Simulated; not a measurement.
# AlGeH₅ (singlet): inputs that go wrong at distance Ge1–Al2 = 2.690 Å

3 inputs are run for AlGeH₅ (singlet) as typed; the log has to tell whether the result can be used and what must change.

Method: the settings change from run to run; program: unnamed code, Gaussian basis.

19 further runs of the same task are left out: 2 for a mislabelled method, 11 that didn't finish, 6 set aside as unsound or not needed.

## Step 1: The geometry

The geometry derives from a PBE0/def2-TZVP stationary point (not a proven minimum). One bond is set to the value named and the two fragments are kept rigid. No spin-orbit coupling is included. 

7 atoms, charge 0, spin multiplicity 1.

Atoms are counted from 1 here; the program's logs count them from 0.

Bond lengths: Ge1–Al2 2.690 Å, Ge1–H3 1.541 Å, Ge1–H4 1.543 Å, Ge1–H5 1.543 Å, Al2–H6 1.588 Å, Al2–H7 1.588 Å. Angles: Al2–Ge1–H3 113.9°, Al2–Ge1–H4 111.3°, Al2–Ge1–H5 111.3°, H3–Ge1–H4 106.9°, H3–Ge1–H5 106.9°, H4–Ge1–H5 106.0°, Ge1–Al2–H6 121.3°, Ge1–Al2–H7 119.4°, H6–Al2–H7 119.3°.

## Step 2: Try 1

File in.yaml:

```yaml
crystal:
  periodic: [false, false, false]
  atoms:
    - {symbol: Ge, position_ang: [0.000000, 0.000896, 0.743920]}
    - {symbol: Al, position_ang: [0.000000, 0.001033, -1.946080]}
    - {symbol: H, position_ang: [0.000000, 1.409022, 1.368854]}
    - {symbol: H, position_ang: [1.232737, -0.738754, 1.304991]}
    - {symbol: H, position_ang: [-1.232737, -0.738754, 1.304991]}
    - {symbol: H, position_ang: [0.000000, 1.358183, -2.770109]}
    - {symbol: H, position_ang: [0.000000, -1.381906, -2.726838]}
basis:
  gaussian: {orbitals: cc-pVDZ, fitting: {mean_field: def2-universal-jkfit}}
correlation: {method: fic_mrcisd_q, electrons: outside_noble_gas, active_space: {window: {electrons: 2, orbitals: 2}, states: [{multiplicity: 1, weights: [-1, 1]}]}}
```

Started as:

```bash
dft run in.yaml --threads 1 --pin off --events-out ev --progress --plain --max-ram 2393MiB
```

What it wrote:

```text
Error: set 0 asks for 2 states and needs as many positive weights; it has [-1.0, 1.0]
```

Run time: 0.03 s. Hardware: 1 thread of AMD EPYC 9R45, shared host.

**Diagnosis.** The run was refused. The list of states asked for (weights, spin or count) can't be met. Fix: mend what the message names.

## Step 3: Try 2

File in.yaml:

```yaml
crystal:
  periodic: [false, false, false]
  atoms:
    - {symbol: Ge, position_ang: [0.000000, 0.000896, 0.743920]}
    - {symbol: Al, position_ang: [0.000000, 0.001033, -1.946080]}
    - {symbol: H, position_ang: [0.000000, 1.409022, 1.368854]}
    - {symbol: H, position_ang: [1.232737, -0.738754, 1.304991]}
    - {symbol: H, position_ang: [-1.232737, -0.738754, 1.304991]}
    - {symbol: H, position_ang: [0.000000, 1.358183, -2.770109]}
    - {symbol: H, position_ang: [0.000000, -1.381906, -2.726838]}
basis:
  gaussian: {orbitals: STO-3G}
correlation: {method: sc_nevpt2, electrons: outside_noble_gas, active_space: {window: {electrons: 2, orbitals: 2}}}
magnetization: {spin_polarized: true, initial_magnetization: 0}
```

The command is unchanged.

What it wrote:

```text
Error: invalid value for `correlation.active_space`: it starts from restricted Hartree–Fock orbitals; set hamiltonian.xc: hf without magnetization.spin_polarized
```

Wall time 0.03 s (1 thread of AMD EPYC 9R45, shared host).

Diagnosis: The run was refused. An active space is asked on unrestricted orbitals. Fix: drop spin_polarized: true.

## Step 4: Try 3

File in.yaml:

```yaml
crystal:
  periodic: [false, false, false]
  atoms:
    - {symbol: Ge, position_ang: [0.000000, 0.000896, 0.743920]}
    - {symbol: Al, position_ang: [0.000000, 0.001033, -1.946080]}
    - {symbol: H, position_ang: [0.000000, 1.409022, 1.368854]}
    - {symbol: H, position_ang: [1.232737, -0.738754, 1.304991]}
    - {symbol: H, position_ang: [-1.232737, -0.738754, 1.304991]}
    - {symbol: H, position_ang: [0.000000, 1.358183, -2.770109]}
    - {symbol: H, position_ang: [0.000000, -1.381906, -2.726838]}
basis:
  gaussian: {orbitals: 6-31G}
correlation: {method: sc_nevpt2, electrons: outside_noble_gas, active_space: {window: {electrons: 2, orbitals: 2}, states: [{multiplicity: 1, weights: [0.5, 0.5, 0.5, 0.5]}]}}
```

Launched as before.

What it wrote:

```text
Functional definition: HF
  name "HF"
  cite "Fock, Z. Phys. 61, 126 (1930) doi:10.1007/BF01340294"
  parent pbe
  exchange = exact_x
  correlation = 0
1005 factors; integrals over basis functions are off by at most 1.2e-7 eV
mean field evaluation 1: about -63123.6226 eV, gradient 9.7e0 eV
mean field evaluation 2: about -63123.6694 eV, gradient 9.9e0 eV
mean field evaluation 4: about -63124.2647 eV, gradient 1.1e0 eV
mean field evaluation 8: about -63124.2677 eV, gradient 5.8e-4 eV
mean field -63124.26770523 eV, -2319.7740510019 hartree, gradient 3.5e-6 eV, S^2 0.000000; 0 other end points of the search recorded, 0 dependent functions left out
reference -63124.26770523 eV, -2319.7740510019 hartree; 25, 25 occupied and 27, 27 virtual orbitals, 1005 factors
Error: 4 states are sought, and the space of determinants holds 3 states of this symmetry and spin
```

Run time: 0.54 s. Hardware: 1 thread of AMD EPYC 9R45, shared host.

Diagnosis: The run stopped with an error. It says: «4 states are sought, and the space of determinants holds 3 states of this symmetry and spin». Cure: ask for fewer states or enlarge the space.

## Step 5: Summary

```tsv
try	level	ended	cause	time
1	MRCISD+Q(2,2)/cc-pVDZ	refused	the list of states asked for (weights, spin or count) can't be met	0.03 s
2	NEVPT2(2,2)/STO-3G	refused	an active space is asked on unrestricted orbitals	0.03 s
3	NEVPT2(2,2)/6-31G	stopped by an error	4 states are sought, and the space of determinants holds 3 states of this symmetry and spin	0.54 s
```

2 refused, 1 stopped by an error.
